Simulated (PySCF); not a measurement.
# AgH (SMILES [AgH]): B3LYP/STO-3G

Aim: the vertical ionisation energy of AgH at B3LYP/STO-3G, from 2 runs. Input form: a Python script.

Program for the calculation: PySCF 2.14.0.

9 further runs of the same task are left out: 1 that didn't finish, 8 set aside as unsound or not needed.

## 1. The system as given

AgH: 2 atoms, total charge 0, spin state singlet. As SMILES, `[AgH]`. Geometry: the measured bond length.

Bond lengths: Ag1–H2 1.618 Å.

## 2. A single-point energy at B3LYP/STO-3G

calc.py

```python
from pyscf import gto, dft

mol = gto.M(
    atom='Ag 0.000000 0.000000 0.000000; H 0.000000 0.000000 1.618100',
    basis='sto-3g',
    max_memory=1860,
    verbose=3,
)

mf = dft.RKS(mol, xc='b3lyp')
mf.grids.level = 5
mf.conv_tol = 1e-10
mf.kernel()
if not mf.converged:
    mf = mf.newton().run(mf.mo_coeff, mf.mo_occ)

energy = mf.e_tot
print('Final energy', energy)
```

Run with:

```
$ OMP_NUM_THREADS=1 python calc.py
```

What it wrote:

```text
converged SCF energy = -5149.00717191352
Final energy -5149.007171913525
```

Run time: 2.2 s. Hardware: 1 thread of Arm Neoverse V1, shared host; peak memory 0.21 GiB.

## 3. The doublet cation at the same level

job.py

```python
from pyscf import gto, dft

molecule = gto.Mole()
molecule.atom = 'Ag 0.000000 0.000000 0.000000; H 0.000000 0.000000 1.618100'
molecule.spin = 1
molecule.basis = 'sto-3g'
molecule.verbose = 4
molecule.max_memory = 1860
molecule.charge = 1
molecule.build()

mf = dft.UKS(molecule)
mf.xc = 'b3lyp'
mf.conv_tol = 1e-10
mf.grids.level = 5
mf.kernel()
if not mf.converged:
    mf = mf.newton().run(mf.mo_coeff, mf.mo_occ)

e_final = mf.e_tot
print('Final energy', e_final)
```

Run with:

```
$ OMP_NUM_THREADS=1 python job.py
```

What it wrote:

```text
PySCF version 2.14.0

[INPUT] num. atoms = 2
[INPUT] num. electrons = 47
[INPUT] charge = 1
[INPUT] spin (= nelec alpha-beta = 2S) = 1
[INPUT] symmetry False subgroup None
[INPUT] Mole.unit = angstrom
[INPUT] Symbol           X                Y                Z      unit          X                Y                Z       unit  Magmom
[INPUT]  1 Ag     0.000000000000   0.000000000000   0.000000000000 AA    0.000000000000   0.000000000000   0.000000000000 Bohr   0.0
[INPUT]  2 H      0.000000000000   0.000000000000   1.618100000000 AA    0.000000000000   0.000000000000   3.057765842159 Bohr   0.0

nuclear repulsion = 15.3706995323157
number of shells = 12
number of NR pGTOs = 84
number of NR cGTOs = 28
basis = sto-3g
ecp = {}

******** <class 'pyscf.dft.uks.UKS'> ********
method = UKS
initial guess = minao
damping factor = 0
level_shift factor = 0
DIIS = <class 'pyscf.scf.diis.CDIIS'>
diis_start_cycle = 1
diis_space = 8
diis_damp = 0
SCF conv_tol = 1e-10
SCF conv_tol_grad = None
SCF max_cycles = 50
direct_scf = True
direct_scf_tol = 1e-13
number electrons alpha = 24  beta = 23
XC library pyscf.dft.libxc version 7.0.0
    S. Lehtola, C. Steigemann, M. J.T. Oliveira, and M. A.L. Marques.,  SoftwareX 7, 1–5 (2018)
XC functionals = b3lyp
    P. J. Stephens, F. J. Devlin, C. F. Chabalowski, and M. J. Frisch.,  J. Phys. Chem. 98, 11623 (1994)
radial grids:
    Treutler-Ahlrichs [JCP 102, 346 (1995); DOI:10.1063/1.469408] (M4) radial grids

becke partition: Becke, JCP 88, 2547 (1988); DOI:10.1063/1.454033
pruning grids: <function nwchem_prune>
grids dens level: 5
symmetrized grids: False
atomic radii adjust function: <function treutler_atomic_radii_adjust>
small_rho_cutoff = 0
Set gradient conv threshold to 1e-05
tot grids = 71736
init E= -5137.34659584712
[... the frontier-level lines of each cycle are left out ...]



cycle= 1 E= -5148.75495907447  delta_E= -11.4  |g|= 0.202  |ddm|= 1.46
cycle= 2 E= -5148.55684715573  delta_E= 0.198  |g|= 0.377  |ddm|= 1.59
cycle= 3 E= -5148.7893574393  delta_E= -0.233  |g|= 0.0796  |ddm|=  1.5
cycle= 4 E= -5148.79555404976  delta_E= -0.0062  |g|= 0.0231  |ddm|= 0.147
cycle= 5 E= -5148.79620001391  delta_E= -0.000646  |g|= 0.00329  |ddm|= 0.0546
cycle= 6 E= -5148.79622177497  delta_E= -2.18e-05  |g|= 0.00134  |ddm|= 0.0132
cycle= 7 E= -5148.79622814391  delta_E= -6.37e-06  |g|= 0.000284  |ddm|= 0.00765
cycle= 8 E= -5148.79622870247  delta_E= -5.59e-07  |g|= 0.000102  |ddm|= 0.00283
cycle= 9 E= -5148.79622877134  delta_E= -6.89e-08  |g|= 2.27e-05  |ddm|= 0.00113
cycle= 10 E= -5148.79622877736  delta_E= -6.02e-09  |g|= 2.64e-06  |ddm|= 0.000417
cycle= 11 E= -5148.79622877741  delta_E= -5.28e-11  |g|= 1.02e-07  |ddm|= 4.22e-05
Extra cycle  E= -5148.79622877741  delta_E= 1.82e-12  |g|= 3.86e-08  |ddm|= 5.05e-07
converged SCF energy = -5148.79622877741  <S^2> = 0.75283124  2S+1 = 2.0028292
Final energy -5148.796228777406
```

It took 3.9 s on 1 thread of Arm Neoverse V1, shared host; peak memory 0.21 GiB.

## 4. Results

At B3LYP/STO-3G:

| quantity | value |
| --- | --- |
| singlet AgH: total energy | -5149.00717 Eh |
| singlet AgH: dipole moment | 1.35 D |
| singlet AgH: HOMO energy | -1.96 eV |
| singlet AgH: LUMO energy | 0.11 eV |
| singlet AgH: HOMO–LUMO gap | 2.08 eV |
| doublet cation: total energy | -5148.79623 Eh |
| doublet cation: HOMO energy (highest over α and β) | -12.47 eV |
| doublet cation: LUMO energy (lowest over α and β) | -10.19 eV |
| doublet cation: ⟨S²⟩ | 0.753 |
| vertical ionisation energy (to the doublet cation) | 5.740 eV |

**Reading.** The vertical ionisation energy comes to 5.74 eV (132 kcal/mol). The negative HOMO energy of the first species, 1.96 eV, lies 3.78 eV below that difference. In a minimal basis such a difference can be off by several eV, whatever the method. Relativity is left out (singlet AgH) although the molecule holds a heavy atom. Relativity is left out (doublet cation) although the molecule holds a heavy atom.
